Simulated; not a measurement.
# C₃H₁₀InNO: single points with varied inputs

Aim: run C₃H₁₀InNO under a spread of inputs, and see what each costs and gives.

The runs use an electronic-structure code, Gaussian basis; the settings change from run to run.

### 1 The relaxed structure

The structure was relaxed beforehand with PBE0-D4 in a triple-zeta def2 set. In takes a core potential in def2 sets; no spin-orbit term is included.

SMILES `CC(C)[O][InH][NH2]`, 16 atoms, charge 0, spin multiplicity 1.

Atoms are counted from 1 here; the program's logs count them from 0.

Bond lengths: C1–C2 1.520 Å, C1–H7 1.093 Å, C1–H8 1.093 Å, C1–H9 1.095 Å, C2–C3 1.517 Å, C2–O4 1.406 Å, C2–H10 1.104 Å, C3–H11 1.093 Å, C3–H12 1.093 Å, C3–H13 1.091 Å, O4–In5 1.989 Å, In5–N6 2.002 Å, In5–H14 1.700 Å, N6–H15 1.009 Å, N6–H16 1.007 Å. Angles: C2–C1–H7 109.9°, C2–C1–H8 111.6°, C2–C1–H9 110.9°, H7–C1–H8 108.6°, H7–C1–H9 108.2°, H8–C1–H9 107.6°, C1–C2–C3 111.4°, C1–C2–O4 110.9°, C1–C2–H10 107.9°, C3–C2–O4 108.0°, C3–C2–H10 107.9°, O4–C2–H10 110.7°, C2–C3–H11 109.8°, C2–C3–H12 111.3°, C2–C3–H13 110.3°, H11–C3–H12 108.6°, H11–C3–H13 108.1°, H12–C3–H13 108.6° and more.

### 2 PBE/ANO-RCC-VTZP

Contents of in.yaml:

```yaml
crystal:
  periodic: [false, false, false]
  atoms:
    - {symbol: C, position_ang: [0.682475, -1.652288, -0.392881]}
    - {symbol: C, position_ang: [0.755559, -0.151230, -0.620843]}
    - {symbol: C, position_ang: [0.766978, 0.185033, -2.100427]}
    - {symbol: O, position_ang: [-0.345007, 0.500342, -0.035901]}
    - {symbol: In, position_ang: [-0.537964, 0.772651, 1.924980]}
    - {symbol: N, position_ang: [-2.416792, 1.379172, 2.255742]}
    - {symbol: H, position_ang: [-0.252204, -2.044935, -0.802140]}
    - {symbol: H, position_ang: [1.517987, -2.172169, -0.869457]}
    - {symbol: H, position_ang: [0.712370, -1.886569, 0.676414]}
    - {symbol: H, position_ang: [1.701720, 0.212826, -0.183288]}
    - {symbol: H, position_ang: [-0.152854, -0.174499, -2.569202]}
    - {symbol: H, position_ang: [1.619894, -0.275892, -2.605689]}
    - {symbol: H, position_ang: [0.820280, 1.266028, -2.241775]}
    - {symbol: H, position_ang: [0.724692, 0.424880, 3.008919]}
    - {symbol: H, position_ang: [-2.941053, 1.724682, 1.466354]}
    - {symbol: H, position_ang: [-2.656072, 1.891958, 3.089183]}
basis:
  gaussian: {orbitals: ANO-RCC-VTZP}
hamiltonian: {xc: {name: PBE}}
output: {forces: true}
```

Launch:

```
> dft run in.yaml --threads 2 --pin off --events-out ev --progress --plain --max-ram 22528MiB --backend cuda --devices 0, --max-vram 18GiB
```

Log (excerpt; [...] marks lines left out):

```text
Functional definition: PBE
  name "PBE"
  cite "Perdew, Burke & Ernzerhof, Phys. Rev. Lett. 77, 3865 (1996) doi:10.1103/PhysRevLett.77.3865"
  parent pbe
[...]
2290 factors; their error is unknown
[...]
mean field -166826.49298750 eV, -6130.7605382321 hartree, gradient 9.0e-6 eV, S^2 0.000000; 0 other end points of the search recorded, 0 dependent functions left out
[...]
reference -166826.49308652 eV, -6130.7605418711 hartree; 46, 46 occupied and 312, 312 virtual orbitals, 2290 factors
Total energy: -166826.49308652 eV, -6130.7605418711 hartree
Relativity: scalar
Atom 0 at     0.682475    -1.652288    -0.392881 Å, force     0.015180    -0.091957     0.022659 eV/Å
Atom 1 at     0.755559    -0.151230    -0.620843 Å, force     0.301985    -0.152247    -0.082060 eV/Å
Atom 2 at     0.766978     0.185033    -2.100427 Å, force     0.010143     0.038233    -0.088024 eV/Å
Atom 3 at    -0.345007     0.500342    -0.035901 Å, force    -0.460171     0.239492    -0.223685 eV/Å
Atom 4 at    -0.537964     0.772651     1.924980 Å, force     0.210429     0.016153     0.352653 eV/Å
Atom 5 at    -2.416792     1.379172     2.255742 Å, force    -0.099597    -0.220982     0.028300 eV/Å
Atom 6 at    -0.252204    -2.044935    -0.802140 Å, force    -0.175876    -0.085863    -0.079960 eV/Å
Atom 7 at     1.517987    -2.172169    -0.869457 Å, force     0.159548    -0.112509    -0.091557 eV/Å
Atom 8 at     0.712370    -1.886569     0.676414 Å, force     0.002491    -0.046997     0.193755 eV/Å
Atom 9 at     1.701720     0.212826    -0.183288 Å, force     0.189866     0.072766     0.083226 eV/Å
Atom 10 at    -0.152854    -0.174499    -2.569202 Å, force    -0.173086    -0.066553    -0.102774 eV/Å
Atom 11 at     1.619894    -0.275892    -2.605689 Å, force     0.156450    -0.080663    -0.097506 eV/Å
Atom 12 at     0.820280     1.266028    -2.241775 Å, force     0.012029     0.205163    -0.043725 eV/Å
Atom 13 at     0.724692     0.424880     3.008919 Å, force     0.112677    -0.037263     0.109450 eV/Å
Atom 14 at    -2.941053     1.724682     1.466354 Å, force    -0.185932     0.131418    -0.269291 eV/Å
Atom 15 at    -2.656072     1.891958     3.089183 Å, force    -0.076136     0.191808     0.288539 eV/Å
Dipole moment:     0.095497     0.120466     0.271101 e Å
```

It took 7 s on 1 × H100 (card shared with other runs) with 2 threads of AMD EPYC 7R13, shared host; peak host memory 1.2 GiB.

Largest force 0.565 eV/Å, dipole 1.50 D.

### 3 SPW92/def2-SVPD

Options: coordinates scaled by 0.92.

Contents of in.yaml:

```yaml
crystal:
  periodic: [false, false, false]
  atoms:
    - {symbol: C, position_ang: [0.627877, -1.520105, -0.361451]}
    - {symbol: C, position_ang: [0.695114, -0.139132, -0.571175]}
    - {symbol: C, position_ang: [0.705620, 0.170230, -1.932393]}
    - {symbol: O, position_ang: [-0.317406, 0.460315, -0.033029]}
    - {symbol: In, position_ang: [-0.494927, 0.710839, 1.770982]}
    - {symbol: N, position_ang: [-2.223448, 1.268838, 2.075282]}
    - {symbol: H, position_ang: [-0.232028, -1.881340, -0.737969]}
    - {symbol: H, position_ang: [1.396548, -1.998395, -0.799900]}
    - {symbol: H, position_ang: [0.655380, -1.735644, 0.622301]}
    - {symbol: H, position_ang: [1.565583, 0.195800, -0.168625]}
    - {symbol: H, position_ang: [-0.140626, -0.160539, -2.363666]}
    - {symbol: H, position_ang: [1.490303, -0.253821, -2.397234]}
    - {symbol: H, position_ang: [0.754657, 1.164745, -2.062433]}
    - {symbol: H, position_ang: [0.666717, 0.390890, 2.768205]}
    - {symbol: H, position_ang: [-2.705768, 1.586707, 1.349046]}
    - {symbol: H, position_ang: [-2.443586, 1.740601, 2.842048]}
basis:
  gaussian: {orbitals: def2-SVPD}
hamiltonian: {xc: {name: SPW92}}
```

Launch:

```
> dft run in.yaml --threads 2 --pin off --events-out ev --progress --plain --max-ram 22528MiB --backend cpu
```

Log:

```text
Functional definition: SPW92
  name "SPW92"
  cite "Dirac, Proc. Camb. Phil. Soc. 26, 376 (1930) doi:10.1017/S0305004100016108"
  cite "Slater, Phys. Rev. 81, 385 (1951) doi:10.1103/PhysRev.81.385"
  cite "Perdew & Wang, Phys. Rev. B 45, 13244 (1992) doi:10.1103/PhysRevB.45.13244"
  exchange = slater_x
  correlation = pw_c
1860 factors; their error is unknown
mean field evaluation 1: about -11880.7789 eV, gradient 1.2e2 eV
mean field evaluation 2: about -11690.6077 eV, gradient 2.7e2 eV
mean field evaluation 4: about -11908.3887 eV, gradient 3.5e1 eV
mean field evaluation 8: about -11910.5583 eV, gradient 4.0e-1 eV
mean field evaluation 16: about -11910.4903 eV, gradient 2.7e-3 eV
mean field -11910.49026901 eV, -437.7024441657 hartree, gradient 8.2e-5 eV, S^2 0.000000; 0 other end points of the search recorded, 0 dependent functions left out
reference -11910.49033079 eV, -437.7024464364 hartree; 32, 32 occupied and 183, 183 virtual orbitals, 1860 factors
Total energy: -11910.49033079 eV, -437.7024464364 hartree
```

Run time: 2.6 s. Hardware: 2 threads of AMD EPYC 7R13, shared host.

### 4 SPW92/def2-mTZVPP

This run has atoms shaken by 0.15 Å, finite nuclei, the search for lower states set to light.

Contents of in.yaml:

```yaml
crystal:
  periodic: [false, false, false]
  atoms:
    - {symbol: C, position_ang: [0.901772, -1.615110, -0.485267]}
    - {symbol: C, position_ang: [0.879902, -0.179693, -0.652802]}
    - {symbol: C, position_ang: [0.524501, 0.257906, -2.020273]}
    - {symbol: O, position_ang: [-0.157849, 0.271250, -0.231571]}
    - {symbol: In, position_ang: [-0.691834, 0.622695, 2.014344]}
    - {symbol: N, position_ang: [-2.089111, 1.322309, 1.927109]}
    - {symbol: H, position_ang: [-0.230851, -2.098076, -0.942432]}
    - {symbol: H, position_ang: [1.181131, -2.155919, -0.794713]}
    - {symbol: H, position_ang: [0.748955, -2.038049, 0.882094]}
    - {symbol: H, position_ang: [1.451627, 0.206502, 0.035078]}
    - {symbol: H, position_ang: [-0.412551, -0.177377, -2.381732]}
    - {symbol: H, position_ang: [1.799313, -0.424000, -2.810626]}
    - {symbol: H, position_ang: [0.805599, 1.484414, -2.207164]}
    - {symbol: H, position_ang: [0.407020, 0.429308, 3.059033]}
    - {symbol: H, position_ang: [-2.595884, 1.859746, 1.718598]}
    - {symbol: H, position_ang: [-2.599505, 1.739020, 3.034748]}
basis:
  gaussian: {orbitals: def2-mTZVPP, nuclear_model: gaussian}
hamiltonian: {xc: {name: SPW92}}
scf: {lower_state_search: light}
output: {forces: true}
```

Same command.

Log (excerpt; [...] marks lines left out):

```text
Functional definition: SPW92
  name "SPW92"
  cite "Dirac, Proc. Camb. Phil. Soc. 26, 376 (1930) doi:10.1017/S0305004100016108"
  cite "Slater, Phys. Rev. 81, 385 (1951) doi:10.1103/PhysRev.81.385"
  cite "Perdew & Wang, Phys. Rev. B 45, 13244 (1992) doi:10.1103/PhysRevB.45.13244"
[...]
1801 factors; their error is unknown
[...]
mean field -11898.49568976 eV, -437.2616515085 hartree, gradient 1.7e-5 eV, S^2 0.000000; 0 other end points of the search recorded, 0 dependent functions left out
[...]
reference -11898.49576091 eV, -437.2616541234 hartree; 32, 32 occupied and 159, 159 virtual orbitals, 1801 factors
Total energy: -11898.49576091 eV, -437.2616541234 hartree
Atom 0 at     0.901772    -1.615110    -0.485267 Å, force   -26.610575    35.305702    25.829552 eV/Å
Atom 1 at     0.879902    -0.179693    -0.652802 Å, force     3.487721    -5.345646    -5.549520 eV/Å
[...]
Atom 6 at    -0.230851    -2.098076    -0.942432 Å, force     1.954023     1.821698     1.424293 eV/Å
Atom 7 at     1.181131    -2.155919    -0.794713 Å, force    24.441948   -40.882539   -23.913781 eV/Å
Atom 8 at     0.748955    -2.038049     0.882094 Å, force     0.533250     1.548823    -3.782052 eV/Å
Atom 9 at     1.451627     0.206502     0.035078 Å, force     6.547243     2.563667     2.289185 eV/Å
Atom 10 at    -0.412551    -0.177377    -2.381732 Å, force     0.141340     0.115729    -0.037721 eV/Å
Atom 11 at     1.799313    -0.424000    -2.810626 Å, force    -2.874680     1.485238     1.006556 eV/Å
Atom 12 at     0.805599     1.484414    -2.207164 Å, force    -1.237574    -3.471909     0.419465 eV/Å
Atom 13 at     0.407020     0.429308     3.059033 Å, force     2.248678    -0.808142     1.790763 eV/Å
Atom 14 at    -2.595884     1.859746     1.718598 Å, force   -16.886901    17.533219    -9.980384 eV/Å
Atom 15 at    -2.599505     1.739020     3.034748 Å, force     2.177676    -2.051325    -2.496131 eV/Å
Dipole moment:    -0.588396     0.451909     1.001177 e Å
```

Run time: 2.9 s. Hardware: 2 threads of AMD EPYC 7R13, shared host.

Largest force 53.298 eV/Å, dipole 5.99 D.

### 5 B97/def2-TZVPD

Set apart from the defaults: multiplicity 3, high accuracy, the search for lower states set to off.

Contents of in.yaml:

```yaml
crystal:
  periodic: [false, false, false]
  atoms:
    - {symbol: C, position_ang: [0.682475, -1.652288, -0.392881]}
    - {symbol: C, position_ang: [0.755559, -0.151230, -0.620843]}
    - {symbol: C, position_ang: [0.766978, 0.185033, -2.100427]}
    - {symbol: O, position_ang: [-0.345007, 0.500342, -0.035901]}
    - {symbol: In, position_ang: [-0.537964, 0.772651, 1.924980]}
    - {symbol: N, position_ang: [-2.416792, 1.379172, 2.255742]}
    - {symbol: H, position_ang: [-0.252204, -2.044935, -0.802140]}
    - {symbol: H, position_ang: [1.517987, -2.172169, -0.869457]}
    - {symbol: H, position_ang: [0.712370, -1.886569, 0.676414]}
    - {symbol: H, position_ang: [1.701720, 0.212826, -0.183288]}
    - {symbol: H, position_ang: [-0.152854, -0.174499, -2.569202]}
    - {symbol: H, position_ang: [1.619894, -0.275892, -2.605689]}
    - {symbol: H, position_ang: [0.820280, 1.266028, -2.241775]}
    - {symbol: H, position_ang: [0.724692, 0.424880, 3.008919]}
    - {symbol: H, position_ang: [-2.941053, 1.724682, 1.466354]}
    - {symbol: H, position_ang: [-2.656072, 1.891958, 3.089183]}
basis:
  gaussian: {orbitals: def2-TZVPD}
magnetization: {spin_polarized: true, initial_magnetization: 2}
hamiltonian: {xc: {name: B97}}
accuracy: high
scf: {lower_state_search: off}
output: {forces: true}
```

Launch:

```
> dft run in.yaml --threads 2 --pin off --events-out ev --progress --plain --max-ram 22528MiB --backend cuda --devices 0, --max-vram 18GiB
```

Log (excerpt; [...] marks lines left out):

```text
Functional definition: B97
  name "B97"
  cite "Becke, J. Chem. Phys. 107, 8554 (1997) doi:10.1063/1.475007"
[...]
      + integral(e_c_pw_opposite_spin*poly(b97_u_opposite, cos0, cos1, cos2))
[...]
5791 factors; integrals over basis functions are off by at most 3.5e-8 eV
[...]
mean field -11981.96041252 eV, -440.3289234958 hartree, gradient 6.9e-8 eV, S^2 2.011216; 0 other end points of the search recorded, 0 dependent functions left out
[...]
reference -11981.96042034 eV, -440.3289237829 hartree; 33, 31 occupied and 301, 303 virtual orbitals, 5791 factors
Total energy: -11981.96042034 eV, -440.3289237829 hartree
Atom 0 at     0.682475    -1.652288    -0.392881 Å, force    -0.199059    -0.543337     0.359819 eV/Å
Atom 1 at     0.755559    -0.151230    -0.620843 Å, force     0.081515     0.597398    -0.469193 eV/Å
[...]
Atom 8 at     0.712370    -1.886569     0.676414 Å, force     0.014130    -0.023431     0.022554 eV/Å
Atom 9 at     1.701720     0.212826    -0.183288 Å, force    -0.046715     0.046830     0.233840 eV/Å
Atom 10 at    -0.152854    -0.174499    -2.569202 Å, force    -0.020177    -0.013799    -0.054704 eV/Å
Atom 11 at     1.619894    -0.275892    -2.605689 Å, force     0.042164    -0.010223    -0.027709 eV/Å
Atom 12 at     0.820280     1.266028    -2.241775 Å, force     0.014228     0.028636    -0.015716 eV/Å
Atom 13 at     0.724692     0.424880     3.008919 Å, force     0.198059    -1.104793     0.530364 eV/Å
Atom 14 at    -2.941053     1.724682     1.466354 Å, force    -0.503386     0.148637    -0.329972 eV/Å
Atom 15 at    -2.656072     1.891958     3.089183 Å, force    -0.360475     0.187245     0.547750 eV/Å
Dipole moment:    -0.367706    -0.481871    -0.117021 e Å
Checks for a lower state left out: stability, starts, cluster_reference, orbital_swaps, neighbouring_geometries, increment
```

It took 22 s on 1 × H100 (card shared with other runs) with 2 threads of AMD EPYC 7R13, shared host; peak host memory 1.7 GiB.

Largest force 3.582 eV/Å, dipole 2.97 D, ⟨S²⟩ 2.011.

### 6 HSE06/def2-TZVP

Set apart from the defaults: unrestricted orbitals, atoms shaken by 0.15 Å, the search for lower states set to light.

Contents of in.yaml:

```yaml
crystal:
  periodic: [false, false, false]
  atoms:
    - {symbol: C, position_ang: [0.765232, -1.570254, -0.452497]}
    - {symbol: C, position_ang: [0.711984, -0.318636, -0.690808]}
    - {symbol: C, position_ang: [0.743641, 0.499047, -1.839939]}
    - {symbol: O, position_ang: [-0.448522, 0.430347, -0.041557]}
    - {symbol: In, position_ang: [-0.624239, 0.922824, 2.015689]}
    - {symbol: N, position_ang: [-2.523579, 1.545132, 2.031804]}
    - {symbol: H, position_ang: [-0.087003, -2.225423, -0.762981]}
    - {symbol: H, position_ang: [1.447493, -2.170832, -1.101260]}
    - {symbol: H, position_ang: [1.066322, -1.893573, 0.672790]}
    - {symbol: H, position_ang: [1.533737, 0.371774, -0.292774]}
    - {symbol: H, position_ang: [0.012421, -0.334201, -2.418977]}
    - {symbol: H, position_ang: [1.743300, -0.335111, -2.784262]}
    - {symbol: H, position_ang: [0.567594, 1.277015, -2.218181]}
    - {symbol: H, position_ang: [0.641378, 0.569000, 2.901363]}
    - {symbol: H, position_ang: [-2.704483, 1.577903, 1.543325]}
    - {symbol: H, position_ang: [-2.542695, 1.612080, 3.058144]}
basis:
  gaussian: {orbitals: def2-TZVP}
magnetization: {spin_polarized: true, initial_magnetization: 0}
hamiltonian: {xc: {name: HSE06}}
scf: {lower_state_search: light}
output: {forces: true}
```

Launch:

```
> dft run in.yaml --threads 2 --pin off --events-out ev --progress --plain --max-ram 22528MiB --backend cpu
```

Log (excerpt; [...] marks lines left out):

```text
Functional definition: HSE06
  name "HSE06"
  cite "Heyd, Scuseria & Ernzerhof, J. Chem. Phys. 118, 8207 (2003) doi:10.1063/1.1564060"
  cite "Krukau, Vydrov, Izmaylov & Scuseria, J. Chem. Phys. 125, 224106 (2006) doi:10.1063/1.2404663"
  cite "Heyd & Scuseria, J. Chem. Phys. 120, 7274 (2004) doi:10.1063/1.1668634"
  cite "Ernzerhof & Perdew, J. Chem. Phys. 109, 3313 (1998) doi:10.1063/1.476928"
  cite "Perdew, Burke & Ernzerhof, Phys. Rev. Lett. 77, 3865 (1996) doi:10.1103/PhysRevLett.77.3865"
  parent pbe
[...]
  # The whole range is PBE's own exchange, as in plane waves. The composition of these papers is wPBEh.
[...]
1767 factors; their error is unknown
128 factors; integrals over basis functions are off by at most 3.4e-7 eV
[...]
Atom 6 at    -0.087003    -2.225423    -0.762981 Å, force    -0.490542     0.988206     0.570364 eV/Å
Atom 7 at     1.447493    -2.170832    -1.101260 Å, force     0.586393     0.869068     0.435489 eV/Å
Atom 8 at     1.066322    -1.893573     0.672790 Å, force    -0.867807     0.874165    -2.537949 eV/Å
Atom 9 at     1.533737     0.371774    -0.292774 Å, force     0.390881    -2.095316     1.704291 eV/Å
Atom 10 at     0.012421    -0.334201    -2.418977 Å, force     0.436039     2.742031    -0.110164 eV/Å
Atom 11 at     1.743300    -0.335111    -2.784262 Å, force    -1.715714     2.666126     2.241513 eV/Å
Atom 12 at     0.567594     1.277015    -2.218181 Å, force    -2.166517    12.035462    -4.173493 eV/Å
Atom 13 at     0.641378     0.569000     2.901363 Å, force     1.300443    -0.249952     1.103064 eV/Å
Atom 14 at    -2.704483     1.577903     1.543325 Å, force   -53.183811     9.961015  -135.578735 eV/Å
Atom 15 at    -2.542695     1.612080     3.058144 Å, force    -2.344663     0.665036    -2.374889 eV/Å
Dipole moment:     0.086664     0.027002     0.827657 e Å
```

Run time: 16 s. Hardware: 2 threads of AMD EPYC 7R13, shared host; peak memory 1.2 GiB.

Largest force 149.611 eV/Å, dipole 4.00 D, ⟨S²⟩ 0.000.

### 7 CAM-B3LYP/def2-TZVPD

This run has D3(BJ) with three-body dispersion.

Contents of in.yaml:

```yaml
crystal:
  periodic: [false, false, false]
  atoms:
    - {symbol: C, position_ang: [0.682475, -1.652288, -0.392881]}
    - {symbol: C, position_ang: [0.755559, -0.151230, -0.620843]}
    - {symbol: C, position_ang: [0.766978, 0.185033, -2.100427]}
    - {symbol: O, position_ang: [-0.345007, 0.500342, -0.035901]}
    - {symbol: In, position_ang: [-0.537964, 0.772651, 1.924980]}
    - {symbol: N, position_ang: [-2.416792, 1.379172, 2.255742]}
    - {symbol: H, position_ang: [-0.252204, -2.044935, -0.802140]}
    - {symbol: H, position_ang: [1.517987, -2.172169, -0.869457]}
    - {symbol: H, position_ang: [0.712370, -1.886569, 0.676414]}
    - {symbol: H, position_ang: [1.701720, 0.212826, -0.183288]}
    - {symbol: H, position_ang: [-0.152854, -0.174499, -2.569202]}
    - {symbol: H, position_ang: [1.619894, -0.275892, -2.605689]}
    - {symbol: H, position_ang: [0.820280, 1.266028, -2.241775]}
    - {symbol: H, position_ang: [0.724692, 0.424880, 3.008919]}
    - {symbol: H, position_ang: [-2.941053, 1.724682, 1.466354]}
    - {symbol: H, position_ang: [-2.656072, 1.891958, 3.089183]}
basis:
  gaussian: {orbitals: def2-TZVPD}
hamiltonian: {xc: {name: CAM-B3LYP}, dispersion: d3bjatm}
output: {forces: true}
```

Launch:

```
> dft run in.yaml --threads 2 --pin off --events-out ev --progress --plain --max-ram 22528MiB --backend cuda --devices 0, --max-vram 18GiB
```

Log (excerpt; [...] marks lines left out):

```text
Functional definition: CAM-B3LYP
  name "CAM-B3LYP"
  cite "Yanai, Tew & Handy, Chem. Phys. Lett. 393, 51 (2004) doi:10.1016/j.cplett.2004.06.011"
  cite "Iikura, Tsuneda, Yanai & Hirao, J. Chem. Phys. 115, 3540 (2001) doi:10.1063/1.1383587"
  cite "Becke, Phys. Rev. A 38, 3098 (1988) doi:10.1103/PhysRevA.38.3098"
  cite "Lee, Yang & Parr, Phys. Rev. B 37, 785 (1988) doi:10.1103/PhysRevB.37.785"
  cite "Vosko, Wilk & Nusair, Can. J. Phys. 58, 1200 (1980) doi:10.1139/p80-159"
[...]
  # Exact exchange under (alpha + beta erf(omega r))/r, Becke's under what is left of 1/r.
[...]
1901 factors; their error is unknown
827 factors; integrals over basis functions are off by at most 1.1e-5 eV
[...]
mean field -11984.49668323 eV, -440.4221297252 hartree, gradient 8.6e-6 eV, S^2 0.000000; 0 other end points of the search recorded, 0 dependent functions left out
[...]
Atom 6 at    -0.252204    -2.044935    -0.802140 Å, force     0.058459     0.025096     0.023014 eV/Å
Atom 7 at     1.517987    -2.172169    -0.869457 Å, force    -0.050271     0.042772     0.029395 eV/Å
Atom 8 at     0.712370    -1.886569     0.676414 Å, force    -0.001698     0.009719    -0.073878 eV/Å
Atom 9 at     1.701720     0.212826    -0.183288 Å, force    -0.098119    -0.012082    -0.022566 eV/Å
Atom 10 at    -0.152854    -0.174499    -2.569202 Å, force     0.054919     0.021966     0.031528 eV/Å
Atom 11 at     1.619894    -0.275892    -2.605689 Å, force    -0.047773     0.027278     0.030719 eV/Å
Atom 12 at     0.820280     1.266028    -2.241775 Å, force    -0.004058    -0.066072     0.009293 eV/Å
Atom 13 at     0.724692     0.424880     3.008919 Å, force    -0.055593     0.022692    -0.052215 eV/Å
Atom 14 at    -2.941053     1.724682     1.466354 Å, force    -0.025309    -0.015757     0.012448 eV/Å
Atom 15 at    -2.656072     1.891958     3.089183 Å, force    -0.029308    -0.016979     0.002187 eV/Å
Dipole moment:     0.151053     0.119747     0.300387 e Å
```

Run time: 5.5 s. Hardware: 1 × H100 (card shared with other runs) with 2 threads of AMD EPYC 7R13, shared host.

Largest force 0.205 eV/Å, dipole 1.71 D.

[end of part 1 of 2]
